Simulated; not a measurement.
# FGaGeH4: single points with varied inputs

Aim: run FGaGeH4 under a spread of inputs, and see what each costs and gives.

Computed with an electronic-structure code, Gaussian basis. Level: the settings change from run to run.

1 further run of the same task is left out (it didn't finish).

### Step 1. The relaxed structure

The structure was relaxed beforehand with PBE0-D4 in a triple-zeta def2 set.

SMILES `[F][GaH][GeH3]`, 7 atoms, charge 0, spin multiplicity 1.

Atoms are counted from 1 here; the program's logs count them from 0.

Bond lengths: F1–Ga2 1.765 Å, Ga2–Ge3 2.436 Å, Ga2–H4 1.565 Å, Ge3–H5 1.538 Å, Ge3–H6 1.536 Å, Ge3–H7 1.538 Å. Angles: F1–Ga2–Ge3 113.1°, F1–Ga2–H4 112.7°, Ge3–Ga2–H4 134.3°, Ga2–Ge3–H5 109.5°, Ga2–Ge3–H6 110.5°, Ga2–Ge3–H7 111.4°, H5–Ge3–H6 108.4°, H5–Ge3–H7 108.2°, H6–Ge3–H7 108.8°.

### Step 2. r2SCAN/cc-pVTZ

This run has D3(BJ) with three-body dispersion, the search for lower states set to light.

Input file in.yaml:

```yaml
crystal:
  periodic: [false, false, false]
  atoms:
    - {symbol: F, position_ang: [-2.170388, -1.352024, 0.316259]}
    - {symbol: Ga, position_ang: [-0.425950, -1.300478, 0.055612]}
    - {symbol: Ge, position_ang: [0.456704, 0.967106, -0.051450]}
    - {symbol: H, position_ang: [0.207898, -2.726020, -0.066522]}
    - {symbol: H, position_ang: [0.052133, 1.614339, -1.386642]}
    - {symbol: H, position_ang: [-0.112010, 1.820096, 1.092387]}
    - {symbol: H, position_ang: [1.991614, 0.976971, 0.040366]}
basis:
  gaussian: {orbitals: cc-pVTZ}
hamiltonian: {xc: {name: r2SCAN}, dispersion: d3bjatm}
scf: {lower_state_search: light}
output: {forces: true}
```

On the command line:

```sh
$ dft run in.yaml --threads 2 --pin off --events-out ev --progress --plain --max-ram 22528MiB --backend cpu
```

Standard output, cut to the lines that bear on the results:

```text
Functional definition: r2SCAN
  name "r2SCAN"
  cite "Furness, Kaplan, Ning, Perdew & Sun, J. Phys. Chem. Lett. 11, 8208 (2020) doi:10.1021/acs.jpclett.0c02405"
  cite "Furness, Kaplan, Ning, Perdew & Sun, J. Phys. Chem. Lett. 11, 9248 (2020) doi:10.1021/acs.jpclett.0c03077"
  parent r2scan
[...]
1106 factors; their error is unknown
[...]
mean field -111680.79895834 eV, -4104.1936617544 hartree, gradient 1.8e-5 eV, S^2 0.000000; 0 other end points of the search recorded, 0 dependent functions left out
[...]
reference -111680.79897331 eV, -4104.1936623048 hartree; 38, 38 occupied and 134, 134 virtual orbitals, 1106 factors
Total energy: -111680.82780866 eV, -4104.1947219842 hartree
Atom 0 at    -2.170388    -1.352024     0.316259 Å, force     0.059778     0.005659    -0.009544 eV/Å
Atom 1 at    -0.425950    -1.300478     0.055612 Å, force     0.023061    -0.016661    -0.005005 eV/Å
Atom 2 at     0.456704     0.967106    -0.051450 Å, force     0.002252    -0.014373     0.004978 eV/Å
Atom 3 at     0.207898    -2.726020    -0.066522 Å, force    -0.047549     0.088966     0.008997 eV/Å
Atom 4 at     0.052133     1.614339    -1.386642 Å, force     0.026795    -0.030620     0.087910 eV/Å
Atom 5 at    -0.112010     1.820096     1.092387 Å, force     0.036651    -0.044119    -0.078155 eV/Å
Atom 6 at     1.991614     0.976971     0.040366 Å, force    -0.100986     0.011147    -0.009182 eV/Å
Dipole moment:     0.428527     0.067876    -0.060177 e Å
```

Wall time 3.8 s (2 threads of AMD EPYC 7R13, shared host).

Largest force 0.102 eV/Å, dipole 2.10 D.

### Step 3. wPBEh/def2-SVP

Set apart from the defaults: high accuracy, the search for lower states set to off.

in.yaml: that of step 2 with these lines changed.

```diff
@@ -11,5 +11,6 @@
 basis:
-  gaussian: {orbitals: cc-pVTZ}
-hamiltonian: {xc: {name: r2SCAN}, dispersion: d3bjatm}
-scf: {lower_state_search: light}
+  gaussian: {orbitals: def2-SVP}
+hamiltonian: {xc: {name: wPBEh}}
+accuracy: high
+scf: {lower_state_search: off}
 output: {forces: true}
```

The command is unchanged.

Standard output, cut to the lines that bear on the results:

```text
Functional definition: wPBEh
  name "wPBEh"
  cite "Heyd, Scuseria & Ernzerhof, J. Chem. Phys. 118, 8207 (2003) doi:10.1063/1.1564060"
  cite "Krukau, Vydrov, Izmaylov & Scuseria, J. Chem. Phys. 125, 224106 (2006) doi:10.1063/1.2404663"
  cite "Heyd & Scuseria, J. Chem. Phys. 120, 7274 (2004) doi:10.1063/1.1668634"
  cite "Ernzerhof & Perdew, J. Chem. Phys. 109, 3313 (1998) doi:10.1063/1.476928"
  cite "Perdew, Burke & Ernzerhof, Phys. Rev. Lett. 77, 3865 (1996) doi:10.1103/PhysRevLett.77.3865"
  parent pbe
[...]
2000 factors; integrals over basis functions are off by at most 1.1e-8 eV
104 factors; integrals over basis functions are off by at most 1.4e-9 eV
[...]
mean field -111646.63603905 eV, -4102.9381976270 hartree, gradient 2.0e-8 eV, S^2 0.000000; 0 other end points of the search recorded, 0 dependent functions left out
[...]
reference -111646.63604293 eV, -4102.9381977698 hartree; 38, 38 occupied and 60, 60 virtual orbitals, 2000 factors
Total energy: -111646.63604293 eV, -4102.9381977698 hartree
Atom 0 at    -2.170388    -1.352024     0.316259 Å, force     0.005124    -0.030256    -0.002078 eV/Å
Atom 1 at    -0.425950    -1.300478     0.055612 Å, force    -0.027100     0.079508     0.006619 eV/Å
Atom 2 at     0.456704     0.967106    -0.051450 Å, force     0.004096    -0.063674     0.002893 eV/Å
Atom 3 at     0.207898    -2.726020    -0.066522 Å, force     0.006279    -0.049689    -0.001718 eV/Å
Atom 4 at     0.052133     1.614339    -1.386642 Å, force    -0.015146     0.027396    -0.043080 eV/Å
Atom 5 at    -0.112010     1.820096     1.092387 Å, force    -0.020504     0.032035     0.035571 eV/Å
Atom 6 at     1.991614     0.976971     0.040366 Å, force     0.047250     0.004680     0.001793 eV/Å
Dipole moment:     0.432303     0.059334    -0.061260 e Å
Checks for a lower state left out: stability, starts, cluster_reference, orbital_swaps, neighbouring_geometries, increment
```

It took 3.9 s on 2 threads of AMD EPYC 7R13, shared host.

Largest force 0.084 eV/Å, dipole 2.12 D.

### Step 4. r2SCANh/aug-pcseg-2

This run has multiplicity 3, restricted open-shell orbitals, D3(BJ) with three-body dispersion, the search for lower states set to full.

in.yaml: that of step 3 with these lines changed.

```diff
@@ -11,6 +11,6 @@
 basis:
-  gaussian: {orbitals: def2-SVP}
-hamiltonian: {xc: {name: wPBEh}}
-accuracy: high
-scf: {lower_state_search: off}
+  gaussian: {orbitals: aug-pcseg-2}
+magnetization: {spin_polarized: false, initial_magnetization: 2}
+hamiltonian: {xc: {name: r2SCANh}, dispersion: d3bjatm}
+scf: {lower_state_search: full}
 output: {forces: true}
```

Launched as before.

Standard output, cut to the lines that bear on the results:

```text
Functional definition: r2SCANh
  name "r2SCANh"
  cite "Bursch, Neugebauer, Ehlert & Grimme, J. Chem. Phys. 156, 134105 (2022) doi:10.1063/5.0086040"
  cite "Furness, Kaplan, Ning, Perdew & Sun, J. Phys. Chem. Lett. 11, 8208 (2020) doi:10.1021/acs.jpclett.0c02405"
  cite "Furness, Kaplan, Ning, Perdew & Sun, J. Phys. Chem. Lett. 11, 9248 (2020) doi:10.1021/acs.jpclett.0c03077"
  parent r2scan
[...]
1335 factors; their error is unknown
[...]
mean field -111675.97377397 eV, -4104.0163394995 hartree, gradient 3.7e-5 eV, S^2 2.000000; 5 other end points of the search recorded, 0 dependent functions left out
[...]
reference -111675.97380203 eV, -4104.0163405309 hartree; 39, 37 occupied and 217, 219 virtual orbitals, 1335 factors
Total energy: -111676.00551831 eV, -4104.0175060825 hartree
Atom 0 at    -2.170388    -1.352024     0.316259 Å, force     0.019125     0.372208    -0.017324 eV/Å
Atom 1 at    -0.425950    -1.300478     0.055612 Å, force    -0.578684    -1.173296     0.178632 eV/Å
Atom 2 at     0.456704     0.967106    -0.051450 Å, force     0.706771     1.178582    -0.076392 eV/Å
Atom 3 at     0.207898    -2.726020    -0.066522 Å, force     0.404408     0.379271    -0.048676 eV/Å
Atom 4 at     0.052133     1.614339    -1.386642 Å, force    -0.163292    -0.088513    -0.093996 eV/Å
Atom 5 at    -0.112010     1.820096     1.092387 Å, force    -0.217605    -0.241401     0.063794 eV/Å
Atom 6 at     1.991614     0.976971     0.040366 Å, force    -0.170723    -0.426851    -0.006039 eV/Å
Dipole moment:     0.571346     0.459206    -0.094730 e Å
```

It took 86 s on 2 threads of AMD EPYC 7R13, shared host; peak memory 1.4 GiB.

Largest force 1.376 eV/Å, dipole 3.55 D.

### Step 5. B97M-V/def2-SVPD

Options: the search for lower states set to full.

in.yaml: that of step 4 with these lines changed.

```diff
@@ -11,5 +11,4 @@
 basis:
-  gaussian: {orbitals: aug-pcseg-2}
-magnetization: {spin_polarized: false, initial_magnetization: 2}
-hamiltonian: {xc: {name: r2SCANh}, dispersion: d3bjatm}
+  gaussian: {orbitals: def2-SVPD}
+hamiltonian: {xc: {name: B97M-V}}
 scf: {lower_state_search: full}
```

Launched as before.

Standard output, cut to the lines that bear on the results:

```text
Functional definition: B97M-V
  name "B97M-V"
  cite "Mardirossian & Head-Gordon, J. Chem. Phys. 142, 074111 (2015) doi:10.1063/1.4907719"
  cite "Becke, J. Chem. Phys. 107, 8554 (1997) doi:10.1063/1.475007"
  cite "Vydrov & Van Voorhis, J. Chem. Phys. 133, 244103 (2010) doi:10.1063/1.3521275"
  # Of w^i u^j: cxij and so on, Table III.
[...]
  gx(w, u) = cx00 + cx01*u + cx02*u^2 + (cx10 + cx11*u)*w
  gss(w, u) = css00 + css02*u^2 + css10*w + (css32*w^3 + css42*w^4)*u^2
  gos(w, u) = cos00 + cos01*u + cos03*u^3 + cos10*w + cos32*w^3*u^2
[...]
      + integral(e_c_pw_mod_opposite_spin*gos(b97_w_opposite, b97_u_opposite)) + vv10(b, c)
1265 factors; their error is unknown
[...]
mean field -111642.15306315 eV, -4102.7734513014 hartree, gradient 6.5e-5 eV, S^2 0.000000; 0 other end points of the search recorded, 0 dependent functions left out
[...]
reference -111642.15313034 eV, -4102.7734537708 hartree; 38, 38 occupied and 93, 93 virtual orbitals, 1265 factors
Total energy: -111642.15313034 eV, -4102.7734537708 hartree
Atom 0 at    -2.170388    -1.352024     0.316259 Å, force    -0.290470    -0.010991     0.042351 eV/Å
Atom 1 at    -0.425950    -1.300478     0.055612 Å, force     0.285974    -0.043058    -0.042878 eV/Å
Atom 2 at     0.456704     0.967106    -0.051450 Å, force     0.010662     0.068816     0.006644 eV/Å
Atom 3 at     0.207898    -2.726020    -0.066522 Å, force    -0.012545    -0.036014     0.001596 eV/Å
Atom 4 at     0.052133     1.614339    -1.386642 Å, force     0.005666     0.007962     0.005568 eV/Å
Atom 5 at    -0.112010     1.820096     1.092387 Å, force     0.009074     0.004843    -0.010692 eV/Å
Atom 6 at     1.991614     0.976971     0.040366 Å, force    -0.008361     0.008441    -0.002589 eV/Å
Dipole moment:     0.465116     0.082409    -0.064373 e Å
```

Run time: 7 s. Hardware: 2 threads of AMD EPYC 7R13, shared host.

Largest force 0.294 eV/Å, dipole 2.29 D.

### Step 6. CAM-B3LYP/aug-cc-pVDZ

Set apart from the defaults: coordinates scaled by 1.12, D3(BJ) with three-body dispersion.

Input file in.yaml:

```yaml
crystal:
  periodic: [false, false, false]
  atoms:
    - {symbol: F, position_ang: [-2.430835, -1.514267, 0.354210]}
    - {symbol: Ga, position_ang: [-0.477064, -1.456535, 0.062286]}
    - {symbol: Ge, position_ang: [0.511508, 1.083159, -0.057624]}
    - {symbol: H, position_ang: [0.232846, -3.053143, -0.074505]}
    - {symbol: H, position_ang: [0.058388, 1.808060, -1.553040]}
    - {symbol: H, position_ang: [-0.125451, 2.038507, 1.223473]}
    - {symbol: H, position_ang: [2.230608, 1.094208, 0.045210]}
basis:
  gaussian: {orbitals: aug-cc-pVDZ}
hamiltonian: {xc: {name: CAM-B3LYP}, dispersion: d3bjatm}
output: {forces: true}
```

Launched as before.

Standard output, cut to the lines that bear on the results:

```text
Functional definition: CAM-B3LYP
  name "CAM-B3LYP"
  cite "Yanai, Tew & Handy, Chem. Phys. Lett. 393, 51 (2004) doi:10.1016/j.cplett.2004.06.011"
  cite "Iikura, Tsuneda, Yanai & Hirao, J. Chem. Phys. 115, 3540 (2001) doi:10.1063/1.1383587"
  cite "Becke, Phys. Rev. A 38, 3098 (1988) doi:10.1103/PhysRevA.38.3098"
  cite "Lee, Yang & Parr, Phys. Rev. B 37, 785 (1988) doi:10.1103/PhysRevB.37.785"
  cite "Vosko, Wilk & Nusair, Can. J. Phys. 58, 1200 (1980) doi:10.1139/p80-159"
[...]
  # Exact exchange under (alpha + beta erf(omega r))/r, Becke's under what is left of 1/r.
[...]
1361 factors; integrals over basis functions are off by at most 7.0e-4 eV
508 factors; integrals over basis functions are off by at most 9.6e-6 eV
[...]
mean field -111682.27915633 eV, -4104.2480580273 hartree, gradient 3.1e-5 eV, S^2 0.000000; 0 other end points of the search recorded, 0 dependent functions left out
[...]
reference -111682.27932070 eV, -4104.2480640678 hartree; 38, 38 occupied and 93, 93 virtual orbitals, 1361 factors
Total energy: -111682.38025525 eV, -4104.2517733442 hartree
Atom 0 at    -2.430835    -1.514267     0.354210 Å, force     2.860489     0.094556    -0.427936 eV/Å
Atom 1 at    -0.477064    -1.456535     0.062286 Å, force    -1.428525    -0.336595     0.202306 eV/Å
Atom 2 at     0.511508     1.083159    -0.057624 Å, force     0.156800     0.759971    -0.068443 eV/Å
Atom 3 at     0.232846    -3.053143    -0.074505 Å, force    -0.804625     1.711662     0.153846 eV/Å
Atom 4 at     0.058388     1.808060    -1.553040 Å, force     0.555511    -0.931378     1.852980 eV/Å
Atom 5 at    -0.125451     2.038507     1.223473 Å, force     0.790095    -1.227656    -1.591871 eV/Å
Atom 6 at     2.230608     1.094208     0.045210 Å, force    -2.129745    -0.070560    -0.120882 eV/Å
Dipole moment:     0.699969     0.124322    -0.096519 e Å
```

Run time: 4.7 s. Hardware: 2 threads of AMD EPYC 7R13, shared host; peak memory 0.49 GiB.

Largest force 2.894 eV/Å, dipole 3.45 D.

[end of part 1 of 2]
